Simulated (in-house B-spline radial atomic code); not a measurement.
# Ac⁸⁷⁺: excited configurations in jj coupling

Wanted: excitation energies of Ac⁸⁷⁺ as differences of total energies (ΔSCF).

The numbers are computed with in-house B-spline radial atomic code version 1 (Dirac-Hartree-Fock, average of configuration, Fermi nucleus, basis-set limit), except any that are marked as measured or tabulated.

## (1) The system

| Quantity | Value |
| --- | --- |
| element | actinium (Z = 89) |
| charge | +87 |
| electrons | 2 |
| configuration | 1s2 |
| Hamiltonian | Dirac-Coulomb |
| nucleus | Fermi, rms radius 5.670 fm |

The run's settings:

```ini
Z = 89
electrons = 2.0
configuration = 1s2
hamiltonian = dirac
method = hf
spin_polarised = False
nucleus = fermi
rms_radius = 5.669742287528599
mass_number = 227
atomic_mass = 227.027750594
speed_of_light = 137.035999084
```

This reference run was done before. Its total energy is -8921.441852 hartree, and its levels are (the highest eight at most):

```tsv
orbital	occupation	energy (eV)	<r> (bohr)
1s1/2	2	-120468.2	0.01426
```

## (2) Configuration 1s1 5g-1

In configurations, a minus sign after the shell means j = l − 1/2 and a plus sign j = l + 1/2; the count of electrons follows.

The settings differ from step 1 so:

```diff
@@ -2,3 +2,3 @@
 electrons = 2.0
-configuration = 1s2
+configuration = 1s1 5g-1
 hamiltonian = dirac
```

Main fields of the result record, rounded:

```text
status: converged
iterations: 3
energy [hartree]: {"total": -4650.58119076, "kinetic": 6035.77612135, "nuclear": -10689.9365795, "coulomb": 3.57926756284, "exact_exchange": -1.63441281842e-07}
breit [hartree]: {"gaunt": 3.053766e-07, "retardation": -2.979495e-08, "frequency_dependence": 6.174408e-08}
qed [hartree]: {"self_energy": 11.42426, "uehling": -2.868377, "wichmann_kroll": 0.1467309}
recoil [hartree]: 0.01123746
total_with_corrections [hartree]: -4641.86734345
orbitals [hartree, bohr; first row names the columns]:
  - ["name", "occ", "eps", "<r>"]
  - ["1s1/2", 1.0, -4490.827, 0.014182]
  - ["5g7/2", 1.0, -156.17496, 0.30796]
sum_r [bohr^k]: {"-1": 120.157, "1": 0.3221398, "2": 0.1038996}
energy_minus_base [hartree]: 4270.86066
energy_minus_base_with_corrections [hartree]: 4251.47354
```

Wall time 0.11 s (1 thread, shared host).

energy_minus_base is the energy less that of the reference run.

## (3) Configuration 1s1 3p+1

The settings differ from step 2 so:

```diff
@@ -2,3 +2,3 @@
 electrons = 2.0
-configuration = 1s1 5g-1
+configuration = 1s1 3p+1
 hamiltonian = dirac
```

Results of the run:

```text
status: converged
iterations: 5
energy [hartree]: {"total": -4940.68103529, "kinetic": 6356.40497454, "nuclear": -11307.2201235, "coulomb": 10.3276695058, "exact_exchange": -0.193555807014}
breit [hartree]: {"gaunt": 0.1780728, "retardation": -0.05345496, "frequency_dependence": -0.02923977}
qed [hartree]: {"self_energy": 11.52306, "uehling": -2.86928, "wichmann_kroll": 0.1468398}
recoil [hartree]: 0.01172431
total_with_corrections [hartree]: -4931.77331352
orbitals [hartree, bohr; first row names the columns]:
  - ["name", "occ", "eps", "<r>"]
  - ["1s1/2", 1.0, -4484.2721, 0.014184]
  - ["3p3/2", 1.0, -446.27485, 0.13528]
sum_r [bohr^k]: {"-1": 127.0928, "1": 0.1494678, "2": 0.02153248}
energy_minus_base [hartree]: 3980.76082
energy_minus_base_with_corrections [hartree]: 3961.56757
```

Wall time 0.13 s (1 thread, shared host).

## (4) Configuration 1s1 3d+1

The settings differ from step 3 so:

```diff
@@ -2,3 +2,3 @@
 electrons = 2.0
-configuration = 1s1 3p+1
+configuration = 1s1 3d+1
 hamiltonian = dirac
```

Results of the run:

```text
status: converged
iterations: 5
energy [hartree]: {"total": -4929.68556998, "kinetic": 6322.57166722, "nuclear": -11262.2551072, "coulomb": 10.0051267727, "exact_exchange": -0.00725678268604}
breit [hartree]: {"gaunt": 0.004486136, "retardation": -0.001448596, "frequency_dependence": 0.0006595929}
qed [hartree]: {"self_energy": 11.44779, "uehling": -2.868355, "wichmann_kroll": 0.1467311}
recoil [hartree]: 0.01191188
total_with_corrections [hartree]: -4920.94379172
orbitals [hartree, bohr; first row names the columns]:
  - ["name", "occ", "eps", "<r>"]
  - ["1s1/2", 1.0, -4484.4084, 0.014182]
  - ["3d5/2", 1.0, -435.27934, 0.11694]
sum_r [bohr^k]: {"-1": 126.5876, "1": 0.1311231, "2": 0.01594943}
energy_minus_base [hartree]: 3991.75628
energy_minus_base_with_corrections [hartree]: 3972.3971
```

Wall time 0.13 s (1 thread, shared host).

## (5) Configuration 1s1 5d-1

The settings differ from step 4 so:

```diff
@@ -2,3 +2,3 @@
 electrons = 2.0
-configuration = 1s1 3d+1
+configuration = 1s1 5d-1
 hamiltonian = dirac
```

Results of the run:

```text
status: converged
iterations: 5
energy [hartree]: {"total": -4654.00940222, "kinetic": 6046.54042079, "nuclear": -10704.2846595, "coulomb": 3.73673135271, "exact_exchange": -0.0018948663256}
breit [hartree]: {"gaunt": 0.003485468, "retardation": -0.0003975885, "frequency_dependence": 0.0006250685}
qed [hartree]: {"self_energy": 11.42643, "uehling": -2.868378, "wichmann_kroll": 0.1467319}
recoil [hartree]: 0.01124574
total_with_corrections [hartree]: -4645.28965854
orbitals [hartree, bohr; first row names the columns]:
  - ["name", "occ", "eps", "<r>"]
  - ["1s1/2", 1.0, -4490.6714, 0.014182]
  - ["5d3/2", 1.0, -159.60317, 0.37786]
sum_r [bohr^k]: {"-1": 120.3183, "1": 0.3920424, "2": 0.1628649}
energy_minus_base [hartree]: 4267.43245
energy_minus_base_with_corrections [hartree]: 4248.05123
```

Run time: 0.13 s. Hardware: 1 thread, shared host.

## (6) Energies above the reference

| net move | configuration | energy above the reference (eV) | with Breit, QED, recoil (eV) | largest <r> (bohr) |
| --- | --- | --- | --- | --- |
| 1s → 3p3/2 | 1s1 3p+1 | 108322.0 | 107799.7 | 0.135 |
| 1s → 3d5/2 | 1s1 3d+1 | 108621.2 | 108094.4 | 0.117 |
| 1s → 5d3/2 | 1s1 5d-1 | 116122.8 | 115595.4 | 0.378 |
| 1s → 5g7/2 | 1s1 5g-1 | 116216.0 | 115688.5 | 0.308 |

**Reading.** The lowest of them is 1s → 3p3/2 at 108322.0 eV and the highest 1s → 5g7/2 at 116216.0 eV. These are averages over configurations, without correlation, not spectroscopic levels.

Members of this set that are not shown: 1 did not converge.
